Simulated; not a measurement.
**216-atom supercell of zincblende ZnS**

Aim: the perfect cell at several levels of theory (PBEsol, HSE06 and r²SCAN), as the reference that defects and stacks are counted from.

All numbers are computed with an electronic-structure code (PAW, plane waves).

**Measured values to compare with.**

From “Electronic, vibrational, and thermodynamic properties of ZnS (zincblende and rocksalt structure)”, 2009, arxiv:0911.5022, for a bulk crystal of Zn108S108 at 19 K: band gap 3.85 eV (direct).

How close the calculation comes is told below.

## Step 1: Starting point

216 atoms (108 Zn, 108 S); a = 16.069 Å, b = 16.069 Å, c = 16.069 Å, α = 90.00°, β = 90.00°, γ = 90.00°.

Steps to follow: (2) PBEsol cell relaxation at the single k point (½, ½, ½), on 1 × NVIDIA GB300 with 8 threads of Arm Neoverse-V2; (3) HSE06 single point at the Γ point alone, on 1 × NVIDIA GB300 with 8 threads of Arm Neoverse-V2; (4) r²SCAN single point at the Γ point alone, on 1 × NVIDIA GB300 with 8 threads of Arm Neoverse-V2.

## Step 2: PBEsol relaxation of the cell and the positions

File in.yaml:

```yaml
crystal:
  lattice:
    - [16.068805, 0.000000, 0.000000]
    - [0.000000, 16.068805, 0.000000]
    - [0.000000, 0.000000, 16.068805]
  atoms:
    - { symbol: Zn, position: [0.000000, 0.000000, 0.000000] }
    - { symbol: Zn, position: [0.000000, 0.000000, 0.333333] }
    - { symbol: Zn, position: [0.000000, 0.000000, 0.666667] }
    - { symbol: Zn, position: [0.000000, 0.333333, 0.000000] }
    - { symbol: Zn, position: [0.000000, 0.333333, 0.333333] }
    - { symbol: Zn, position: [0.000000, 0.333333, 0.666667] }
    - { symbol: Zn, position: [0.000000, 0.666667, 0.000000] }
    - { symbol: Zn, position: [0.000000, 0.666667, 0.333333] }
    - { symbol: Zn, position: [0.000000, 0.666667, 0.666667] }
    - { symbol: Zn, position: [0.333333, 0.000000, 0.000000] }
    - { symbol: Zn, position: [0.333333, 0.000000, 0.333333] }
    - { symbol: Zn, position: [0.333333, 0.000000, 0.666667] }
    - { symbol: Zn, position: [0.333333, 0.333333, 0.000000] }
    - { symbol: Zn, position: [0.333333, 0.333333, 0.333333] }
    - { symbol: Zn, position: [0.333333, 0.333333, 0.666667] }
    - { symbol: Zn, position: [0.333333, 0.666667, 0.000000] }
    - { symbol: Zn, position: [0.333333, 0.666667, 0.333333] }
    - { symbol: Zn, position: [0.333333, 0.666667, 0.666667] }
    - { symbol: Zn, position: [0.666667, 0.000000, 0.000000] }
    - { symbol: Zn, position: [0.666667, 0.000000, 0.333333] }
    - { symbol: Zn, position: [0.666667, 0.000000, 0.666667] }
    - { symbol: Zn, position: [0.666667, 0.333333, 0.000000] }
    - { symbol: Zn, position: [0.666667, 0.333333, 0.333333] }
    - { symbol: Zn, position: [0.666667, 0.333333, 0.666667] }
    - { symbol: Zn, position: [0.666667, 0.666667, 0.000000] }
    - { symbol: Zn, position: [0.666667, 0.666667, 0.333333] }
    - { symbol: Zn, position: [0.666667, 0.666667, 0.666667] }
    - { symbol: Zn, position: [0.166667, 0.166667, 0.000000] }
    - { symbol: Zn, position: [0.166667, 0.166667, 0.333333] }
    - { symbol: Zn, position: [0.166667, 0.166667, 0.666667] }
    - { symbol: Zn, position: [0.166667, 0.500000, 0.000000] }
    - { symbol: Zn, position: [0.166667, 0.500000, 0.333333] }
    - { symbol: Zn, position: [0.166667, 0.500000, 0.666667] }
    - { symbol: Zn, position: [0.166667, 0.833333, 0.000000] }
    - { symbol: Zn, position: [0.166667, 0.833333, 0.333333] }
    - { symbol: Zn, position: [0.166667, 0.833333, 0.666667] }
    - { symbol: Zn, position: [0.500000, 0.166667, 0.000000] }
    - { symbol: Zn, position: [0.500000, 0.166667, 0.333333] }
    - { symbol: Zn, position: [0.500000, 0.166667, 0.666667] }
    - { symbol: Zn, position: [0.500000, 0.500000, 0.000000] }
    - { symbol: Zn, position: [0.500000, 0.500000, 0.333333] }
    - { symbol: Zn, position: [0.500000, 0.500000, 0.666667] }
    - { symbol: Zn, position: [0.500000, 0.833333, 0.000000] }
    - { symbol: Zn, position: [0.500000, 0.833333, 0.333333] }
    - { symbol: Zn, position: [0.500000, 0.833333, 0.666667] }
    - { symbol: Zn, position: [0.833333, 0.166667, 0.000000] }
    - { symbol: Zn, position: [0.833333, 0.166667, 0.333333] }
    - { symbol: Zn, position: [0.833333, 0.166667, 0.666667] }
    - { symbol: Zn, position: [0.833333, 0.500000, 0.000000] }
    - { symbol: Zn, position: [0.833333, 0.500000, 0.333333] }
    - { symbol: Zn, position: [0.833333, 0.500000, 0.666667] }
    - { symbol: Zn, position: [0.833333, 0.833333, 0.000000] }
    - { symbol: Zn, position: [0.833333, 0.833333, 0.333333] }
    - { symbol: Zn, position: [0.833333, 0.833333, 0.666667] }
    - { symbol: Zn, position: [0.166667, 0.000000, 0.166667] }
    - { symbol: Zn, position: [0.166667, 0.000000, 0.500000] }
    - { symbol: Zn, position: [0.166667, 0.000000, 0.833333] }
    - { symbol: Zn, position: [0.166667, 0.333333, 0.166667] }
    - { symbol: Zn, position: [0.166667, 0.333333, 0.500000] }
    - { symbol: Zn, position: [0.166667, 0.333333, 0.833333] }
    - { symbol: Zn, position: [0.166667, 0.666667, 0.166667] }
    - { symbol: Zn, position: [0.166667, 0.666667, 0.500000] }
    - { symbol: Zn, position: [0.166667, 0.666667, 0.833333] }
    - { symbol: Zn, position: [0.500000, 0.000000, 0.166667] }
    - { symbol: Zn, position: [0.500000, 0.000000, 0.500000] }
    - { symbol: Zn, position: [0.500000, 0.000000, 0.833333] }
    - { symbol: Zn, position: [0.500000, 0.333333, 0.166667] }
    - { symbol: Zn, position: [0.500000, 0.333333, 0.500000] }
    - { symbol: Zn, position: [0.500000, 0.333333, 0.833333] }
    - { symbol: Zn, position: [0.500000, 0.666667, 0.166667] }
    - { symbol: Zn, position: [0.500000, 0.666667, 0.500000] }
    - { symbol: Zn, position: [0.500000, 0.666667, 0.833333] }
    - { symbol: Zn, position: [0.833333, 0.000000, 0.166667] }
    - { symbol: Zn, position: [0.833333, 0.000000, 0.500000] }
    - { symbol: Zn, position: [0.833333, 0.000000, 0.833333] }
    - { symbol: Zn, position: [0.833333, 0.333333, 0.166667] }
    - { symbol: Zn, position: [0.833333, 0.333333, 0.500000] }
    - { symbol: Zn, position: [0.833333, 0.333333, 0.833333] }
    - { symbol: Zn, position: [0.833333, 0.666667, 0.166667] }
    - { symbol: Zn, position: [0.833333, 0.666667, 0.500000] }
    - { symbol: Zn, position: [0.833333, 0.666667, 0.833333] }
    - { symbol: Zn, position: [0.000000, 0.166667, 0.166667] }
    - { symbol: Zn, position: [0.000000, 0.166667, 0.500000] }
    - { symbol: Zn, position: [0.000000, 0.166667, 0.833333] }
    - { symbol: Zn, position: [0.000000, 0.500000, 0.166667] }
    - { symbol: Zn, position: [0.000000, 0.500000, 0.500000] }
    - { symbol: Zn, position: [0.000000, 0.500000, 0.833333] }
    - { symbol: Zn, position: [0.000000, 0.833333, 0.166667] }
    - { symbol: Zn, position: [0.000000, 0.833333, 0.500000] }
    - { symbol: Zn, position: [0.000000, 0.833333, 0.833333] }
    - { symbol: Zn, position: [0.333333, 0.166667, 0.166667] }
    - { symbol: Zn, position: [0.333333, 0.166667, 0.500000] }
    - { symbol: Zn, position: [0.333333, 0.166667, 0.833333] }
    - { symbol: Zn, position: [0.333333, 0.500000, 0.166667] }
    - { symbol: Zn, position: [0.333333, 0.500000, 0.500000] }
    - { symbol: Zn, position: [0.333333, 0.500000, 0.833333] }
    - { symbol: Zn, position: [0.333333, 0.833333, 0.166667] }
    - { symbol: Zn, position: [0.333333, 0.833333, 0.500000] }
    - { symbol: Zn, position: [0.333333, 0.833333, 0.833333] }
    - { symbol: Zn, position: [0.666667, 0.166667, 0.166667] }
    - { symbol: Zn, position: [0.666667, 0.166667, 0.500000] }
    - { symbol: Zn, position: [0.666667, 0.166667, 0.833333] }
    - { symbol: Zn, position: [0.666667, 0.500000, 0.166667] }
    - { symbol: Zn, position: [0.666667, 0.500000, 0.500000] }
    - { symbol: Zn, position: [0.666667, 0.500000, 0.833333] }
    - { symbol: Zn, position: [0.666667, 0.833333, 0.166667] }
    - { symbol: Zn, position: [0.666667, 0.833333, 0.500000] }
    - { symbol: Zn, position: [0.666667, 0.833333, 0.833333] }
    - { symbol: S, position: [0.083333, 0.083333, 0.083333] }
    - { symbol: S, position: [0.083333, 0.083333, 0.416667] }
    - { symbol: S, position: [0.083333, 0.083333, 0.750000] }
    - { symbol: S, position: [0.083333, 0.416667, 0.083333] }
    - { symbol: S, position: [0.083333, 0.416667, 0.416667] }
    - { symbol: S, position: [0.083333, 0.416667, 0.750000] }
    - { symbol: S, position: [0.083333, 0.750000, 0.083333] }
    - { symbol: S, position: [0.083333, 0.750000, 0.416667] }
    - { symbol: S, position: [0.083333, 0.750000, 0.750000] }
    - { symbol: S, position: [0.416667, 0.083333, 0.083333] }
    - { symbol: S, position: [0.416667, 0.083333, 0.416667] }
    - { symbol: S, position: [0.416667, 0.083333, 0.750000] }
    - { symbol: S, position: [0.416667, 0.416667, 0.083333] }
    - { symbol: S, position: [0.416667, 0.416667, 0.416667] }
    - { symbol: S, position: [0.416667, 0.416667, 0.750000] }
    - { symbol: S, position: [0.416667, 0.750000, 0.083333] }
    - { symbol: S, position: [0.416667, 0.750000, 0.416667] }
    - { symbol: S, position: [0.416667, 0.750000, 0.750000] }
    - { symbol: S, position: [0.750000, 0.083333, 0.083333] }
    - { symbol: S, position: [0.750000, 0.083333, 0.416667] }
    - { symbol: S, position: [0.750000, 0.083333, 0.750000] }
    - { symbol: S, position: [0.750000, 0.416667, 0.083333] }
    - { symbol: S, position: [0.750000, 0.416667, 0.416667] }
    - { symbol: S, position: [0.750000, 0.416667, 0.750000] }
    - { symbol: S, position: [0.750000, 0.750000, 0.083333] }
    - { symbol: S, position: [0.750000, 0.750000, 0.416667] }
    - { symbol: S, position: [0.750000, 0.750000, 0.750000] }
    - { symbol: S, position: [0.250000, 0.250000, 0.083333] }
    - { symbol: S, position: [0.250000, 0.250000, 0.416667] }
    - { symbol: S, position: [0.250000, 0.250000, 0.750000] }
    - { symbol: S, position: [0.250000, 0.583333, 0.083333] }
    - { symbol: S, position: [0.250000, 0.583333, 0.416667] }
    - { symbol: S, position: [0.250000, 0.583333, 0.750000] }
    - { symbol: S, position: [0.250000, 0.916667, 0.083333] }
    - { symbol: S, position: [0.250000, 0.916667, 0.416667] }
    - { symbol: S, position: [0.250000, 0.916667, 0.750000] }
    - { symbol: S, position: [0.583333, 0.250000, 0.083333] }
    - { symbol: S, position: [0.583333, 0.250000, 0.416667] }
    - { symbol: S, position: [0.583333, 0.250000, 0.750000] }
    - { symbol: S, position: [0.583333, 0.583333, 0.083333] }
    - { symbol: S, position: [0.583333, 0.583333, 0.416667] }
    - { symbol: S, position: [0.583333, 0.583333, 0.750000] }
    - { symbol: S, position: [0.583333, 0.916667, 0.083333] }
    - { symbol: S, position: [0.583333, 0.916667, 0.416667] }
    - { symbol: S, position: [0.583333, 0.916667, 0.750000] }
    - { symbol: S, position: [0.916667, 0.250000, 0.083333] }
    - { symbol: S, position: [0.916667, 0.250000, 0.416667] }
    - { symbol: S, position: [0.916667, 0.250000, 0.750000] }
    - { symbol: S, position: [0.916667, 0.583333, 0.083333] }
    - { symbol: S, position: [0.916667, 0.583333, 0.416667] }
    - { symbol: S, position: [0.916667, 0.583333, 0.750000] }
    - { symbol: S, position: [0.916667, 0.916667, 0.083333] }
    - { symbol: S, position: [0.916667, 0.916667, 0.416667] }
    - { symbol: S, position: [0.916667, 0.916667, 0.750000] }
    - { symbol: S, position: [0.250000, 0.083333, 0.250000] }
    - { symbol: S, position: [0.250000, 0.083333, 0.583333] }
    - { symbol: S, position: [0.250000, 0.083333, 0.916667] }
    - { symbol: S, position: [0.250000, 0.416667, 0.250000] }
    - { symbol: S, position: [0.250000, 0.416667, 0.583333] }
    - { symbol: S, position: [0.250000, 0.416667, 0.916667] }
    - { symbol: S, position: [0.250000, 0.750000, 0.250000] }
    - { symbol: S, position: [0.250000, 0.750000, 0.583333] }
    - { symbol: S, position: [0.250000, 0.750000, 0.916667] }
    - { symbol: S, position: [0.583333, 0.083333, 0.250000] }
    - { symbol: S, position: [0.583333, 0.083333, 0.583333] }
    - { symbol: S, position: [0.583333, 0.083333, 0.916667] }
    - { symbol: S, position: [0.583333, 0.416667, 0.250000] }
    - { symbol: S, position: [0.583333, 0.416667, 0.583333] }
    - { symbol: S, position: [0.583333, 0.416667, 0.916667] }
    - { symbol: S, position: [0.583333, 0.750000, 0.250000] }
    - { symbol: S, position: [0.583333, 0.750000, 0.583333] }
    - { symbol: S, position: [0.583333, 0.750000, 0.916667] }
    - { symbol: S, position: [0.916667, 0.083333, 0.250000] }
    - { symbol: S, position: [0.916667, 0.083333, 0.583333] }
    - { symbol: S, position: [0.916667, 0.083333, 0.916667] }
    - { symbol: S, position: [0.916667, 0.416667, 0.250000] }
    - { symbol: S, position: [0.916667, 0.416667, 0.583333] }
    - { symbol: S, position: [0.916667, 0.416667, 0.916667] }
    - { symbol: S, position: [0.916667, 0.750000, 0.250000] }
    - { symbol: S, position: [0.916667, 0.750000, 0.583333] }
    - { symbol: S, position: [0.916667, 0.750000, 0.916667] }
    - { symbol: S, position: [0.083333, 0.250000, 0.250000] }
    - { symbol: S, position: [0.083333, 0.250000, 0.583333] }
    - { symbol: S, position: [0.083333, 0.250000, 0.916667] }
    - { symbol: S, position: [0.083333, 0.583333, 0.250000] }
    - { symbol: S, position: [0.083333, 0.583333, 0.583333] }
    - { symbol: S, position: [0.083333, 0.583333, 0.916667] }
    - { symbol: S, position: [0.083333, 0.916667, 0.250000] }
    - { symbol: S, position: [0.083333, 0.916667, 0.583333] }
    - { symbol: S, position: [0.083333, 0.916667, 0.916667] }
    - { symbol: S, position: [0.416667, 0.250000, 0.250000] }
    - { symbol: S, position: [0.416667, 0.250000, 0.583333] }
    - { symbol: S, position: [0.416667, 0.250000, 0.916667] }
    - { symbol: S, position: [0.416667, 0.583333, 0.250000] }
    - { symbol: S, position: [0.416667, 0.583333, 0.583333] }
    - { symbol: S, position: [0.416667, 0.583333, 0.916667] }
    - { symbol: S, position: [0.416667, 0.916667, 0.250000] }
    - { symbol: S, position: [0.416667, 0.916667, 0.583333] }
    - { symbol: S, position: [0.416667, 0.916667, 0.916667] }
    - { symbol: S, position: [0.750000, 0.250000, 0.250000] }
    - { symbol: S, position: [0.750000, 0.250000, 0.583333] }
    - { symbol: S, position: [0.750000, 0.250000, 0.916667] }
    - { symbol: S, position: [0.750000, 0.583333, 0.250000] }
    - { symbol: S, position: [0.750000, 0.583333, 0.583333] }
    - { symbol: S, position: [0.750000, 0.583333, 0.916667] }
    - { symbol: S, position: [0.750000, 0.916667, 0.250000] }
    - { symbol: S, position: [0.750000, 0.916667, 0.583333] }
    - { symbol: S, position: [0.750000, 0.916667, 0.916667] }
kpoints:
  mp_grid: { grid: [1, 1, 1], shift: [0.5, 0.5, 0.5] }
hamiltonian:
  xc: pbesol
scf:
  occupations: { method: fermi_dirac, width: 0.01 }
relax:
  f_tol: 0.03
  max_steps: 80
  escape_saddle: false
  adjacent_minimum: "off"
  cell: { fix: [shape] }
output:
  forces: true
  eigenvalues: true
  populations: true
```

Only the run's report was kept, not its log:

```
                           item            value
                    plane waves            80797
                       k points                1
                          bands             1188
                      electrons             1944
SCF iterations of the last step                4
               free energy (eV)     -450083.2630
        E at zero smearing (eV)     -450083.2630
              Fermi energy (eV)            7.515
           largest force (eV/Å)  0.000 on atom 1
                 pressure (GPa)             0.04
```

Wall time 12 s (1 × NVIDIA GB300 with 8 threads of Arm Neoverse-V2, shared host); peak host memory 3.6 GiB.

Recorded steps of the relaxation (solves on a freshly chosen basis count as rows, and their energies jump a little):

```
accepted step  energy change (eV)  largest force component (eV/Å)  SCF cycles  pressure (GPa)
            1               0.000                           0.000           8            0.04
            2               0.000                           0.000           4            0.04
```

|  | before | after | change |
| --- | --- | --- | --- |
| a (Å) | 16.069 | 16.069 | +0.00 % |
| b (Å) | 16.069 | 16.069 | +0.00 % |
| c (Å) | 16.069 | 16.069 | +0.00 % |
| volume (Å³/atom) | 19.209 | 19.209 | +0.00 % |

Bonds in the relaxed cell, counted within a distance cut:

```
pair  count  mean (Å)  spread (Å)  least   most
S–Zn    432     2.319       0.000  2.319  2.319
```

At the single k point (½, ½, ½) the filled levels end at 5.778 eV and the empty ones begin at 9.245 eV, a spacing of 3.47 eV.

## Step 3: HSE06 on the final geometry

in.yaml: that of step 2 with these lines changed.

```diff
@@ -223,13 +223,7 @@
 kpoints:
-  mp_grid: { grid: [1, 1, 1], shift: [0.5, 0.5, 0.5] }
+  mp_grid: { grid: [1, 1, 1] }
 hamiltonian:
-  xc: pbesol
+  xc: hse06
 scf:
   occupations: { method: fermi_dirac, width: 0.01 }
-relax:
-  f_tol: 0.03
-  max_steps: 80
-  escape_saddle: false
-  adjacent_minimum: "off"
-  cell: { fix: [shape] }
 output:
@@ -238 +232,2 @@
   populations: true
+  eigenstates: { kpoints: [[0, 0, 0]], e_range: [-6.0, 6.0], localisation: true }
```

The log of this run was not kept. Its report gave:

```
                   item            value
            plane waves            80797
               k points                1
                  bands             1188
              electrons             1944
         SCF iterations               16
   outer exchange loops                2
       free energy (eV)     -456125.8705
E at zero smearing (eV)     -456125.8705
      Fermi energy (eV)            7.136
   largest force (eV/Å)  0.000 on atom 1
```

Wall time 15 min (1 × NVIDIA GB300 with 8 threads of Arm Neoverse-V2, shared host); peak host memory 25 GiB.

At the Γ point alone the filled levels end at 5.398 eV and the empty ones begin at 8.862 eV, a spacing of 3.46 eV.

Frontier states and how far they spread:

```
level (eV)  spin  filling  atoms sharing it  main element  its share  largest atom
     -0.42  both     2.00             128.2             S       0.78             –
     -0.42  both     2.00             136.0             S       0.78             –
     -0.42  both     2.00             136.2             S       0.78             –
     -0.42  both     2.00             143.2             S       0.78             –
      0.00  both     2.00             160.2             S       0.80             –
      0.00  both     2.00             160.2             S       0.80             –
      0.00  both     2.00             160.2             S       0.80             –
      3.46  both     0.00             210.0            Zn       0.58             –
```

The forces are under 0.005 eV/Å at this level too; no stress was asked, so this says nothing of the cell.

## Step 4: Single point with r²SCAN

in.yaml: that of step 3 with these lines changed.

```diff
@@ -225,3 +225,3 @@
 hamiltonian:
-  xc: hse06
+  xc: r2scan
 scf:
```

The log of this run was not kept. Its report gave:

```
                   item            value
            plane waves           105591
               k points                1
                  bands             1188
              electrons             1944
         SCF iterations                9
       free energy (eV)     -457211.9613
E at zero smearing (eV)     -457211.9613
      Fermi energy (eV)            7.263
   largest force (eV/Å)  0.000 on atom 1
```

It took 27 s on 1 × NVIDIA GB300 with 8 threads of Arm Neoverse-V2, shared host; peak host memory 9.5 GiB.

Spacing of the frontier levels at the Γ point alone: 2.79 eV (5.864 to 8.652 eV).

The states next to the gap (eigenstates.tsv), from the top filled level:

```
level (eV)  spin  filling  atoms sharing it  main element  its share  largest atom
     -0.41  both     2.00             120.3             S       0.75             –
     -0.41  both     2.00             120.8             S       0.75             –
     -0.41  both     2.00             121.0             S       0.75             –
     -0.41  both     2.00             126.3             S       0.75             –
      0.00  both     2.00             168.4             S       0.77             –
      0.00  both     2.00             168.4             S       0.77             –
      0.00  both     2.00             168.4             S       0.77             –
      2.79  both     0.00             208.6            Zn       0.59             –
```

The forces are under 0.005 eV/Å at this level too; no stress was asked, so this says nothing of the cell.

## Step 5: Summary of results

```
             level          time   k points  top filled to lowest empty (eV)  energy (eV/atom)  pressure (GPa)
PBEsol, relaxation    12 s (GPU)  (½, ½, ½)                             3.47        -2083.7188            0.04
             HSE06  15 min (GPU)          Γ                             3.46        -2111.6938               -
            r²SCAN    27 s (GPU)          Γ                             2.79        -2116.7220               -
```

| quantity | value |
| --- | --- |
| relaxation | 2 recorded steps, 0.00 eV gained |
| largest shift | 0.00 Å |
| relaxed cell | a = 16.069 Å, b = 16.069 Å, c = 16.069 Å, α = 90.00°, β = 90.00°, γ = 90.00° |

**In words.** The atoms kept their fractional positions, and energy and volume hardly changed. At the same k points, r²SCAN gives a spacing 0.68 eV smaller than the 3.46 eV of HSE06. Rows on different k points differ by sampling as well as by level. Measured gap of Zn108S108: 3.85 eV (direct; 19 K; quoted in “Electronic, vibrational, and thermodynamic properties of ZnS (zincblende and rocksalt structure)”, 2009, arxiv:0911.5022). HSE06 gives 3.46 eV (-10.0 %). Other levels miss it by -28 % (r²SCAN). The calculated gaps hold no lattice vibrations or excitons. The HSE06 single point took about 33 times as long as the r²SCAN one on the same kind of device. With one k point the spacing samples only the states that fold onto it, so it can exceed the gap over the zone.
